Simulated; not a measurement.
# MnV: candidate structures

Which of 2 starting structures gives the lowest energy for MnV? Each is relaxed alike.

Method: DFT PBE, scalar-relativistic, plane waves, PAW.

1 further run of the same task is left out (it didn't finish).

### 1 The starting structure

Symmetry: Pm-3m, No. 221, cubic system. The conventional cell has a = 2.900 Å, b = 2.900 Å, c = 2.900 Å, α = 90.00°, β = 90.00°, γ = 90.00°. Mn (site symmetry m-3m) is surrounded by 8 V at 2.51 Å. Around V (site symmetry m-3m) lie 8 Mn at 2.51 Å.

Structure file:

```cif
data_structure
_symmetry_space_group_name_H-M 'Pm-3m'
_symmetry_Int_Tables_number 221
_cell_length_a 2.9000
_cell_length_b 2.9000
_cell_length_c 2.9000
_cell_angle_alpha 90.000
_cell_angle_beta 90.000
_cell_angle_gamma 90.000
_cell_volume 24.39
loop_
_atom_site_label
_atom_site_type_symbol
_atom_site_symmetry_multiplicity
_atom_site_Wyckoff_symbol
_atom_site_fract_x
_atom_site_fract_y
_atom_site_fract_z
_atom_site_occupancy
Mn1 Mn 1 a 0.00000 0.00000 0.00000 1
V1 V 1 b 0.50000 0.50000 0.50000 1
```

This is candidate A: structure reported for this formula (Pm-3m, No. 221).

### 2 Quick check of gap, pressure and forces (candidate A)

input.yaml

```yaml
crystal:
  lattice:
    - [2.9, 0.0, 0.0]
    - [0.0, 2.9, 0.0]
    - [0.0, 0.0, 2.9]
  atoms:
    - { symbol: Mn, position: [0.0, 0.0, 0.0], spin: 4.0 }
    - { symbol: V, position: [0.5, 0.5, 0.5], spin: 2.0 }
basis:
  ecutwfc: 420
kpoints:
  mp_grid: { grid: [6, 6, 6] }
hamiltonian:
  xc: pbe
scf:
  occupations: { method: gaussian, width: 0.1 }
  lower_state_search: "off"
output:
  forces: true
  stress: true
  eigenvalues: true
  populations: true
magnetization:
  spin_polarized: true
```

Run with:

```
dft run input.yaml --threads 1 --pin off --max-ram 2560MiB --backend cpu --events-out ev --progress --plain --runs-dir out
```

The program printed, cut to the lines that bear on the results:

```text
Warning: RAYON_NUM_THREADS=1 ignored (pool sized by the plan → 1); use --threads N
[...]
Pseudopotentials: kind: paw
Pseudopotential: Mn, paw, valence charge 15, recommended cutoff 420 eV (normal), Mn.paw
Pseudopotential: V, paw, valence charge 13, recommended cutoff 420 eV (normal), V.paw
Functional definition: PBE
[...]
Crystal: 2 atoms, lattice volume = 24.389 Å³
Basis set: ecut = 420 eV, 461 PW (Γ), exchange–correlation on 40×40×40 points (8 copies of the dense FFT grid, shifted against one another)
Bands: 21, of which v1, the nominal top of the filled ones, is band 14 counted from 1 (13 counted from 0)
Symmetry: 48 space group operations
Space group: Pm-3m (ITA 221), of the structure as read, at distance tolerance 2.9e-5 Å
Magnetic group: BNS 221.92 (UNI 1594), of the structure as read, at distance tolerance 2.9e-5 Å
k-points: 20 of 216
[...]
Starting moments: Σ|m| = 6 μB on 2 of 2 sites
[...]
SCF iter   1: F=—  HF=-6809.762458 eV  |F-HF|=—  |Δ(HF+E_count)|=         —  Δρ=1.98e-1 (↑1.98e-1 ↓1.42e-1)  dr2=2.98e0  dr2_m=6.03e0  M=2.458 μB ∫|m|=2.486 μB  β_m=0.30  ethr=3.10e-3  ⟨swp⟩=4.0  Hψ=2981  notcnv=0
[...]
spin-set hold released at iteration 11 (site moments contracting): the magnetisation degrees of freedom join the quasi-Newton model from the next iteration; the mixer history was flushed
[...]
SCF iter  25: F=-6811.819232 eV  HF=-6811.819232 eV  |F-HF|=6.56e-10  |Δ(HF+E_count)|=   3.98e-9  Δρ=1.08e-6 (↑1.08e-6 ↓4.74e-7)  dr2=7.26e-10  dr2_m=2.57e-11  M=0.000 μB ∫|m|=0.000 μB  ethr=2.54e-10  ⟨swp⟩=1.9  Hψ=2137  notcnv=0
WARN: the starting moments were not kept: the SCF closed with an absolute magnetisation of 5.4e-5 μB, where they sum to 6 μB in size (2 sites). That is at most 0.1 of that sum. Measured as dr2_m measures the in/out step, that magnetisation stands 1.5e-9 eV from none, at or under the [...]
SCF converged after 25 iterations
Magnetization: 0.0000 μB (14.0000 up, 14.0000 down)
Absolute magnetization: 0.0001 μB (∫|ρ↑−ρ↓|, with the PAW one-centre terms)
Spin contamination: 0.0000 ħ² per cell (⟨S²⟩ above its minimum at these occupations)
Per-site moments (μB) at R_I (Å): [(2.685017607907317e-5, 1.0359828892771348), (-2.2902587893524557e-5, 1.0359828892771348)]
Free energy (F): -6811.819232 eV
[...]
E sigma→0 (E₀):  -6811.818515 eV
Entropy (-TS):   -0.001436 eV (-0.718 meV/atom)
Fermi energy:    18.307272 eV
[...]
--- Forces (eV/Å), atoms counted from 1 ---
  atom   1  Mn    -0.00000000     0.00000000    -0.00000000
  atom   2  V      0.00000000    -0.00000000     0.00000000
[...]
--- Stress (GPa, compression-positive) ---
       -6.481449       0.000000       0.000000
        0.000000      -6.481449       0.000000
        0.000000       0.000000      -6.481449
  P = ⅓ Tr σ = -6.4814 GPa (-64.814 kbar)
--- Band table (eV; the first three rows and the last of 40) ---
  k-point 0 ↑: bands = ["-60.8302", "-46.0151", "-29.5498", "-29.5498", "-29.5498", "-19.7247", "-19.7247", "-19.7247", "10.6816", "14.3547", "14.3547", "17.4712", "17.4712", "17.4712", "19.5058", "19.5058", "20.8966", "20.8966", "20.8966", "28.4473", "28.4473"]
[...]
--- Löwdin populations: 2 sites ---
  site symbol       q [e]    m [muB]
     0     Mn     14.9123     0.0000
     1      V     12.7405    -0.0000
  spilling = 0.012399 (of n_electrons = 28.000000)
```

Run time: 1.8 s. Hardware: 1 thread of Intel Xeon 6975P-C (Granite Rapids), shared host; peak memory 0.32 GiB.

By site:

| atom | Löwdin electrons |
| --- | --- |
| Mn1 | 14.91 |
| V2 | 12.74 |

The Löwdin counts miss 0.35 of the 28 electrons, which the atomic orbitals do not span, so they are no charges.

Read-out: pressure -6.5 GPa, largest force 0.00 eV/Å, gap on this mesh none (metal). With stress or forces this large, a rough relaxation on a coarse mesh goes ahead of the careful one.

### 3 Rough relaxation on the coarse mesh (candidate A)

input.yaml

```yaml
crystal:
  lattice:
    - [2.9, 0.0, 0.0]
    - [0.0, 2.9, 0.0]
    - [0.0, 0.0, 2.9]
  atoms:
    - { symbol: Mn, position: [0.0, 0.0, 0.0] }
    - { symbol: V, position: [0.5, 0.5, 0.5] }
basis:
  ecutwfc: 420
kpoints:
  mp_grid: { grid: [6, 6, 6] }
hamiltonian:
  xc: pbe
scf:
  occupations: { method: gaussian, width: 0.1 }
  lower_state_search: "off"
output:
  forces: true
  stress: true
  eigenvalues: true
relax:
  adjacent_minimum: "off"
  f_tol: 0.04
  max_steps: 70
  cell: { stress_tol: 0.4 }
```

Run with:

```
dft run input.yaml --threads 1 --pin off --max-ram 2560MiB --backend cpu --events-out ev --progress --plain --runs-dir out
```

The program printed:

```text
Warning: RAYON_NUM_THREADS=1 ignored (pool sized by the plan → 1); use --threads N
Engine: dft, x86_64-unknown-linux-gnu
[... 4 set-up lines as earlier in the session ...]
  parameter kappa = 0.804
  parameter beta = 0.06672455060314922
  exchange = pbe_x(kappa = kappa, mu = beta*pi^2/3)
  correlation = pbe_c(beta = beta)
Crystal: 2 atoms, lattice volume = 24.389 Å³
Basis set: ecut = 420 eV, 461 PW (Γ), exchange–correlation on 40×40×40 points (8 copies of the dense FFT grid, shifted against one another)
Bands: 18, of which v1, the nominal top of the filled ones, is band 14 counted from 1 (13 counted from 0)
[... 2 set-up lines as earlier in the session ...]
k-points: 20 of 216
Non-local potential: Mn, projectors of the file, l = 0: 3, l = 1: 2, l = 2: 3, l = 3: 1
Non-local potential: V, projectors of the file, l = 0: 3, l = 1: 2, l = 2: 3, l = 3: 1
PAW form: soft (Blöchl's): semilocal exchange-correlation on the pseudo side does not see the compensation charge
PAW one-centre angular grid: Mn, 590 points (default); XC on 64 Gauss nodes
PAW one-centre angular grid: V, 590 points (default); XC on 64 Gauss nodes
Initial density: superposition of atomic densities (neutral atoms: chi_scale 0, normalization atom), corrected by the library's trained network
Initial wavefunctions: pseudopotential atomic-orbital guess
Functional: x = pbe(κ = 0.804, μ = 0.2195149727645171), c = pbe(β = 0.06672455060314922)
SCF iter   1: F=—  HF=-6811.819811 eV  |F-HF|=—  |Δ(HF+E_count)|=         —  Δρ=5.99e-3  dr2=7.82e-3  ethr=1.77e-3  ⟨swp⟩=3.5  Hψ=1276  notcnv=0
preconditioner: auto → none  [insulator: Δε(μ)=0.257 eV  Ē_g=3.575 eV  σ=0.100 eV  W_gap=0.93  n_scr=6 (ndim 8)  ℏωp=26.0 eV  f_vac=0.000  D(μ)=0.24/eV (n_scr^D=0)  ε∞_Penn≈54.1]
SCF iter   2: F=—  HF=-6811.819201 eV  |F-HF|=—  |Δ(HF+E_count)|=   6.10e-4  Δρ=3.28e-3  dr2=1.91e-3  ethr=2.79e-5  ⟨swp⟩=1.4  Hψ=595  notcnv=0
SCF iter   3: F=—  HF=-6811.819136 eV  |F-HF|=—  |Δ(HF+E_count)|=   6.50e-5  Δρ=1.14e-3  dr2=2.28e-4  ethr=6.81e-6  ⟨swp⟩=2.3  Hψ=450  notcnv=0
SCF iter   4: F=—  HF=-6811.819116 eV  |F-HF|=—  |Δ(HF+E_count)|=   2.00e-5  Δρ=1.07e-4  dr2=6.04e-7  ethr=8.13e-7  ⟨swp⟩=2.0  Hψ=454  notcnv=0
SCF iter   5: F=—  HF=-6811.819232 eV  |F-HF|=—  |Δ(HF+E_count)|=   1.17e-4  Δρ=1.96e-5  dr2=6.17e-8  ethr=3.57e-10  ⟨swp⟩=3.1  Hψ=1416  notcnv=0
SCF iter   6: F=-6811.819232 eV  HF=-6811.819232 eV  |F-HF|=2.82e-11  |Δ(HF+E_count)|=   1.69e-8  Δρ=1.00e-6  dr2=6.24e-11  ethr=2.20e-10  ⟨swp⟩=1.9  Hψ=1189  notcnv=0
SCF 1 converged in 6 iterations: F = -6811.819232 eV  dr2 = 6.24e-11
relax step   1: F+E_penalty+E_count = -6811.81923235 eV  Δ(F+E_penalty+E_count) = +0.000e0 eV  max|allowed force component| = 3.931e-29 eV/Å  Δτ_max = 0.0000 Å  P = -6.481 GPa  Ω = 24.389 Å³  (6 SCF iters, dr2 threshold 1.00e-7 eV, accepted)
Crystal: 2 atoms, lattice volume = 23.764 Å³
Initial density: handed on by an earlier stage of this run
Initial wavefunctions: those handed on with the density
iter 1 solved again at ethr=1.10e-5 eV; its pass at ethr=3.10e-3 eV (dr2=3.07e-3 eV) is discarded
SCF iter   1: F=—  HF=-6811.834069 eV  |F-HF|=—  |Δ(HF+E_count)|=         —  Δρ=4.04e-3  dr2=2.95e-3  ethr=1.10e-5  ⟨swp⟩=1.1  Hψ=1928  notcnv=0
preconditioner: auto → none  [insulator: Δε(μ)=0.253 eV  Ē_g=3.678 eV  σ=0.100 eV  W_gap=0.93  n_scr=6 (ndim 8)  ℏωp=26.4 eV  f_vac=0.000  D(μ)=0.29/eV (n_scr^D=0)  ε∞_Penn≈52.5]
SCF iter   2: F=—  HF=-6811.833485 eV  |F-HF|=—  |Δ(HF+E_count)|=   5.84e-4  Δρ=1.49e-3  dr2=2.50e-4  ethr=1.05e-5  ⟨swp⟩=3.0  Hψ=656  notcnv=0
SCF iter   3: F=—  HF=-6811.833424 eV  |F-HF|=—  |Δ(HF+E_count)|=   6.18e-5  Δρ=4.59e-4  dr2=1.84e-5  ethr=8.91e-7  ⟨swp⟩=3.0  Hψ=633  notcnv=0
SCF iter   4: F=—  HF=-6811.833548 eV  |F-HF|=—  |Δ(HF+E_count)|=   1.25e-4  Δρ=1.56e-4  dr2=4.08e-6  ethr=6.58e-8  ⟨swp⟩=2.0  Hψ=639  notcnv=0
iter 5 did not close the SCF: its close was put off for the readings that it lacked (scf_convergence_deferred on its scf_iter line)
SCF iter   5: F=-6811.833548 eV  HF=-6811.833548 eV  |F-HF|=5.64e-10  |Δ(HF+E_count)|=   2.01e-7  Δρ=3.36e-6  dr2=9.12e-10  ethr=1.46e-8  ⟨swp⟩=2.0  Hψ=458  notcnv=0
SCF iter   6: F=-6811.833548 eV  HF=-6811.833548 eV  |F-HF|=1.45e-10  |Δ(HF+E_count)|=  8.73e-11  Δρ=8.40e-7  dr2=1.45e-10  ethr=3.26e-12  ⟨swp⟩=1.6  Hψ=1106  notcnv=0
SCF 2 converged in 6 iterations: F = -6811.833548 eV  dr2 = 1.45e-10
relax step   2: F+E_penalty+E_count = -6811.83354843 eV  Δ(F+E_penalty+E_count) = -1.432e-2 eV  max|allowed force component| = 1.939e-30 eV/Å  Δτ_max = 0.0000 Å  P = -0.554 GPa  Ω = 23.764 Å³  energy of the carried Pulay correction = +3.271e-4 eV  (6 SCF iters, dr2 threshold 2.00e-7 eV, accepted)
Crystal: 2 atoms, lattice volume = 23.707 Å³
iter 1 solved again at ethr=8.45e-8 eV; its pass at ethr=3.10e-3 eV (dr2=2.37e-5 eV) is discarded
SCF iter   1: F=—  HF=-6811.833580 eV  |F-HF|=—  |Δ(HF+E_count)|=         —  Δρ=3.73e-4  dr2=2.52e-5  ethr=8.45e-8  ⟨swp⟩=2.4  Hψ=1942  notcnv=0
preconditioner: auto → none  [insulator: Δε(μ)=0.231 eV  Ē_g=3.675 eV  σ=0.100 eV  W_gap=0.90  n_scr=6 (ndim 8)  ℏωp=26.4 eV  f_vac=0.000  D(μ)=0.37/eV (n_scr^D=0)  ε∞_Penn≈52.7]
SCF iter   2: F=—  HF=-6811.833673 eV  |F-HF|=—  |Δ(HF+E_count)|=   9.23e-5  Δρ=1.32e-4  dr2=1.86e-6  ethr=8.45e-8  ⟨swp⟩=3.0  Hψ=651  notcnv=0
iter 3 did not close the SCF: its close was put off for the readings that it lacked (scf_convergence_deferred on its scf_iter line)
SCF iter   3: F=-6811.833672 eV  HF=-6811.833672 eV  |F-HF|=8.56e-8  |Δ(HF+E_count)|=   3.80e-7  Δρ=4.18e-5  dr2=1.43e-7  ethr=6.65e-9  ⟨swp⟩=3.0  Hψ=633  notcnv=0
iter 4 did not close the SCF: its close was put off for the readings that it lacked (scf_convergence_deferred on its scf_iter line)
SCF iter   4: F=-6811.833673 eV  HF=-6811.833673 eV  |F-HF|=1.73e-8  |Δ(HF+E_count)|=   1.46e-7  Δρ=1.43e-5  dr2=3.37e-8  ethr=5.10e-10  ⟨swp⟩=2.0  Hψ=639  notcnv=0
iter 5 did not close the SCF: its close was put off for the readings that it lacked (scf_convergence_deferred on its scf_iter line)
SCF iter   5: F=-6811.833673 eV  HF=-6811.833673 eV  |F-HF|=4.91e-11  |Δ(HF+E_count)|=   2.49e-9  Δρ=7.32e-7  dr2=7.54e-11  ethr=1.21e-10  ⟨swp⟩=2.0  Hψ=454  notcnv=0
SCF iter   6: F=-6811.833673 eV  HF=-6811.833673 eV  |F-HF|=9.09e-13  |Δ(HF+E_count)|=  1.36e-11  Δρ=6.74e-8  dr2=7.57e-13  ethr=1.00e-12  ⟨swp⟩=1.2  Hψ=811  notcnv=0
SCF 3 converged in 6 iterations: F = -6811.833673 eV  dr2 = 7.57e-13
relax step   3: F+E_penalty+E_count = -6811.83367254 eV  Δ(F+E_penalty+E_count) = -1.241e-4 eV  max|allowed force component| = 1.972e-29 eV/Å  Δτ_max = 0.0000 Å  P = +0.026 GPa  Ω = 23.707 Å³  energy of the carried Pulay correction = +3.573e-4 eV  (6 SCF iters, dr2 threshold 2.00e-7 eV, accepted)
Initial wavefunctions: pseudopotential atomic-orbital guess (no wavefunctions were taken with the density)
iter 1 solved again at ethr=7.28e-10 eV; its pass at ethr=3.10e-3 eV (dr2=2.04e-7 eV) is discarded
SCF iter   1: F=—  HF=-6811.833251 eV  |F-HF|=—  |Δ(HF+E_count)|=         —  Δρ=5.19e-5  dr2=7.61e-8  ethr=7.28e-10  ⟨swp⟩=3.5  Hψ=2501  notcnv=0
preconditioner: auto → none  [insulator: Δε(μ)=0.228 eV  Ē_g=3.674 eV  σ=0.100 eV  W_gap=0.89  n_scr=6 (ndim 8)  ℏωp=26.4 eV  f_vac=0.000  D(μ)=0.38/eV (n_scr^D=0)  ε∞_Penn≈52.7]
SCF iter   2: F=—  HF=-6811.833348 eV  |F-HF|=—  |Δ(HF+E_count)|=   9.72e-5  Δρ=2.86e-5  dr2=5.01e-8  ethr=2.72e-10  ⟨swp⟩=2.0  Hψ=623  notcnv=0
SCF iter   3: F=—  HF=-6811.833348 eV  |F-HF|=—  |Δ(HF+E_count)|=   5.02e-8  Δρ=1.63e-5  dr2=4.28e-8  ethr=1.79e-10  ⟨swp⟩=2.0  Hψ=479  notcnv=0
iter 4 did not close the SCF: its close was put off for the readings that it lacked (scf_convergence_deferred on its scf_iter line)
SCF iter   4: F=-6811.833348 eV  HF=-6811.833348 eV  |F-HF|=1.46e-10  |Δ(HF+E_count)|=   1.21e-8  Δρ=1.64e-6  dr2=1.66e-10  ethr=1.53e-10  ⟨swp⟩=3.0  Hψ=650  notcnv=0
iter 5 did not close the SCF: its close was put off for the readings that it lacked (scf_convergence_deferred on its scf_iter line)
SCF iter   5: F=-6811.833348 eV  HF=-6811.833348 eV  |F-HF|=9.09e-13  |Δ(HF+E_count)|=  1.55e-10  Δρ=2.14e-7  dr2=2.95e-12  ethr=1.00e-12  ⟨swp⟩=1.1  Hψ=361  notcnv=0
SCF iter   6: F=-6811.833348 eV  HF=-6811.833348 eV  |F-HF|=9.09e-13  |Δ(HF+E_count)|=  2.73e-12  Δρ=2.21e-8  dr2=7.52e-14  ethr=1.00e-12  ⟨swp⟩=1.8  Hψ=833  notcnv=0
SCF 4 converged in 6 iterations: F = -6811.833348 eV  dr2 = 7.52e-14
relax step   4: F+E_penalty+E_count = -6811.83334804 eV  Δ(F+E_penalty+E_count) = +3.245e-4 eV  max|allowed force component| = 2.130e-29 eV/Å  Δτ_max = 0.0000 Å  P = +0.024 GPa  Ω = 23.707 Å³  stress off target by 2.38e-2 GPa  SCF on the basis re-selected at this cell (its energy is not comparable with the rows above)  (6 SCF iters)
basis re-selected at this cell: Δ(F+E_penalty+E_count) = +3.245e-4 eV, ΔP = -0.002 GPa vs the last step (what re-selecting the basis moved, of the pressure what is left beyond the Pulay correction that the steps carried, after the strain that the cell walked since its last selection, with what the two solves' SCF thresholds leave and, on support functions, any second-order correction that the steps lacked; it is no measure of the basis error at this ecutwfc). This SCF's stress stands 2.38e-2 GPa from its target on what of the cell is left free (relax.cell.stress_tol is 4.00e-1 GPa) and its largest allowed force component is 2.13e-29 eV/Å (relax.f_tol is 4.00e-2 eV/Å): within both
SCF converged after 6 iterations
Free energy (F): -6811.833348 eV
Harris-Foulkes:  -6811.833348 eV  (|F-HF|=9.09e-13)
Internal energy: -6811.831435 eV  (E = F + TS)
E sigma→0 (E₀):  -6811.832392 eV
Entropy (-TS):   -0.001913 eV (-0.956 meV/atom)
Fermi energy:    18.935757 eV
--- Per-component energies (eV) ---
  E_band       = -301.395770
  E_kinetic    = 645.590572
  E_local      = -2479.299170  (includes V_loc(G=0)·N_el)
  E_nonlocal   = 189.001195
  E_hartree    = 1073.810948
  E_xc         = -246.928638
  E_vxc        = -314.689609  (∫ρ·V_xc dr)
  E_paw        = -2408.401853  (= ΣΔE_a)
  E_vpaw       = -489.620904  (= ΣTr[D̂ρ^β])
  E_aug_tail   = 0.000254  (compensation charges beyond the density's cutoff)
  E_ewald      = -3585.604743
  E_smearing   = -0.001913  (= −TS)
  E_closure    = 0.000000  (closes the sum)
  Σ components = -6811.833348   (vs F -6811.833348, Δ=0.00e0)
--- Forces (eV/Å), atoms counted from 1 ---
  atom   1  Mn    -0.00000000    -0.00000000    -0.00000000
  atom   2  V      0.00000000     0.00000000     0.00000000
  max |Σ_I F_I| component: 4.15e-29 eV/Å
--- Stress (GPa, compression-positive) ---
        0.023763      -0.000000      -0.000000
       -0.000000       0.023763      -0.000000
       -0.000000      -0.000000       0.023763
  P = ⅓ Tr σ = 0.0238 GPa (0.238 kbar)
--- Band table (eV; the first three rows and the last of 20) ---
  k-point 0: bands = ["-60.2200", "-45.3667", "-28.9403", "-28.9403", "-28.9403", "-19.0703", "-19.0703", "-19.0703", "11.2003", "14.8070", "14.8070", "18.0541", "18.0541", "18.0541", "20.1638", "20.1638", "21.6164", "21.6164"]
  k-point 1: bands = ["-60.2177", "-45.3611", "-28.9617", "-28.9369", "-28.9369", "-19.1386", "-19.0684", "-19.0684", "11.7895", "15.1119", "15.1168", "18.0305", "18.0305", "18.2339", "19.7604", "20.3128", "20.9165", "20.9165"]
  k-point 2: bands = ["-60.2131", "-45.3498", "-29.0044", "-28.9302", "-28.9302", "-19.2734", "-19.0645", "-19.0645", "13.3457", "15.6061", "15.9704", "18.0695", "18.0695", "18.6978", "18.6991", "19.7302", "19.7302", "20.6137"]
  k-point 19: bands = ["-60.1942", "-45.2897", "-29.0129", "-29.0129", "-29.0129", "-19.2828", "-19.2828", "-19.2828", "16.7127", "16.7127", "16.7127", "16.7344", "16.7344", "16.7344", "19.7937", "19.7937", "21.4095", "21.4095"]
--- Relaxed structure (3 steps of the walk, 3 accepted, 1 SCFs on fresh bases) ---
  F+E_penalty+E_count = -6811.83334804 eV   max|allowed force component| = 2.130e-29 eV/Å   (the final SCF, on the basis selected at the relaxed cell)
  cell:  # Å, volume = 23.7071 Å³
    - [2.872717110313622, -5.617295671129438e-35, 2.2469182684517753e-34]
    - [-5.617295671129438e-35, 2.872717110313622, 0.0]
    - [-3.209883240645393e-35, 0.0, 2.872717110313622]
  atoms:
    - { symbol: Mn, position: [8.808449398593496e-48, 7.782583288221605e-37, 1.1704190886730496e-97] }
    - { symbol: V, position: [0.49999999999999994, 0.49999999999999994, 0.49999999999999994] }
```

It took 2 s on 1 thread of Intel Xeon 6975P-C (Granite Rapids), shared host; peak memory 0.33 GiB.

Step by step:

```csv
step,E - E(step 1) (eV/cell),largest force component (eV/Å),pressure (GPa),volume (Å³)
1,0.0000,0.0000,-6.48,24.39
2,-0.0143,0.0000,-0.55,23.76
3,-0.0144,0.0000,0.03,23.71
4,-0.0141,0.0000,0.02,23.71
```

Step 1 is the start. Step 4 repeats the geometry before it on a plane-wave basis chosen anew for that cell, so its energy need not be comparable with the rows above.

|  | before | after | change |
| --- | --- | --- | --- |
| a (Å) | 2.900 | 2.873 | -0.9 % |
| b (Å) | 2.900 | 2.873 | -0.9 % |
| c (Å) | 2.900 | 2.873 | -0.9 % |
| volume (Å³/atom) | 12.19 | 11.85 | -2.8 % |
| shortest distance (Å) | 2.511 | 2.488 | -0.9 % |
| space group (0.01 Å) | Pm-3m | Pm-3m | same |

The run keeps the 48 symmetry operations of the start, so it could not have lowered the symmetry.

### 4 Full relaxation (candidate A)

input.yaml

```yaml
crystal:
  lattice:
    - [2.8727171103, 0.0, 0.0]
    - [0.0, 2.8727171103, 0.0]
    - [0.0, 0.0, 2.8727171103]
  atoms:
    - { symbol: Mn, position: [0.0, 0.0, 0.0] }
    - { symbol: V, position: [0.5, 0.5, 0.5] }
basis:
  ecutwfc: 420
kpoints:
  mp_grid: { grid: [20, 20, 20] }
hamiltonian:
  xc: pbe
scf:
  occupations: { method: gaussian, width: 0.1 }
output:
  forces: true
  stress: true
  eigenvalues: true
relax:
  adjacent_minimum: "off"
  f_tol: 0.01
  max_steps: 80
  cell: { stress_tol: 0.05 }
```

Run with:

```
dft run input.yaml --threads 1 --pin off --max-ram 2560MiB --backend cpu --events-out ev --progress --plain --runs-dir out
```

The program printed, cut to the lines that bear on the results:

```text
Warning: RAYON_NUM_THREADS=1 ignored (pool sized by the plan → 1); use --threads N
[...]
[... 4 set-up lines as earlier in the session ...]
[...]
Crystal: 2 atoms, lattice volume = 23.707 Å³
Basis set: ecut = 420 eV, 461 PW (Γ), exchange–correlation on 40×40×40 points (8 copies of the dense FFT grid, shifted against one another)
Bands: 18, of which v1, the nominal top of the filled ones, is band 14 counted from 1 (13 counted from 0)
[... 2 set-up lines as earlier in the session ...]
k-points: 286 of 8000
[...]
SCF iter   1: F=—  HF=-6811.832721 eV  |F-HF|=—  |Δ(HF+E_count)|=         —  Δρ=9.36e-3  dr2=2.36e-2  ethr=1.77e-3  ⟨swp⟩=3.5  Hψ=18112  notcnv=0
[...]
       -0.044898      -0.000000       0.000000
       -0.000000      -0.044898      -0.000000
        0.000000      -0.000000      -0.044898
  P = ⅓ Tr σ = -0.0449 GPa (-0.449 kbar)
--- Band table (eV; the first three rows and the last of 286) ---
  k-point 0: bands = ["-60.1541", "-45.3240", "-28.8766", "-28.8766", "-28.8766", "-19.0286", "-19.0286", "-19.0286", "11.2217", "14.8379", "14.8379", "18.1019", "18.1019", "18.1019", "20.2120", "20.2120", "21.6663", "21.6663"]
[...]
--- Relaxed structure (2 steps of the walk, 2 accepted, 1 SCFs on fresh bases) ---
  F+E_penalty+E_count = -6811.83184029 eV   max|allowed force component| = 2.761e-30 eV/Å   (the final SCF, on the basis selected at the relaxed cell)
  cell:  # Å, volume = 23.6812 Å³
    - [2.8716690236868665, -4.0123540508067415e-35, -2.407412430484045e-35]
    - [-4.0123540508067415e-35, 2.8716690236868665, 6.018531076210112e-36]
    - [-2.407412430484045e-35, 6.018531076210112e-36, 2.8716690236868665]
  atoms:
    - { symbol: Mn, position: [9.078618022197193e-36, -1.3967104649534142e-36, 6.983552324767071e-37] }
    - { symbol: V, position: [0.5, 0.5, 0.5] }
```

Run time: 11 s. Hardware: 1 thread of Intel Xeon 6975P-C (Granite Rapids), shared host; peak memory 0.46 GiB.

Relaxation path:

| step | energy from step 1 (eV/cell) | largest force component (eV/Å) | pressure (GPa) | volume (Å³) |
| --- | --- | --- | --- | --- |
| 1 | 0.0000 | 0.0000 | -0.31 | 23.71 |
| 2 | 0.0000 | 0.0000 | -0.04 | 23.68 |
| 3 | 0.0000 | 0.0000 | -0.04 | 23.68 |

Step 1 is the start. Step 3 repeats the geometry before it on a plane-wave basis chosen anew for that cell, so its energy need not be comparable with the rows above.

|  | before | after | change |
| --- | --- | --- | --- |
| a (Å) | 2.873 | 2.872 | 0.0 % |
| b (Å) | 2.873 | 2.872 | 0.0 % |
| c (Å) | 2.873 | 2.872 | 0.0 % |
| volume (Å³/atom) | 11.85 | 11.84 | -0.1 % |
| shortest distance (Å) | 2.488 | 2.487 | 0.0 % |
| space group (0.01 Å) | Pm-3m | Pm-3m | same |

Forces and stress were held to the start's 48 operations: a distortion of lower symmetry was not tested.

[end of part 1 of 2]
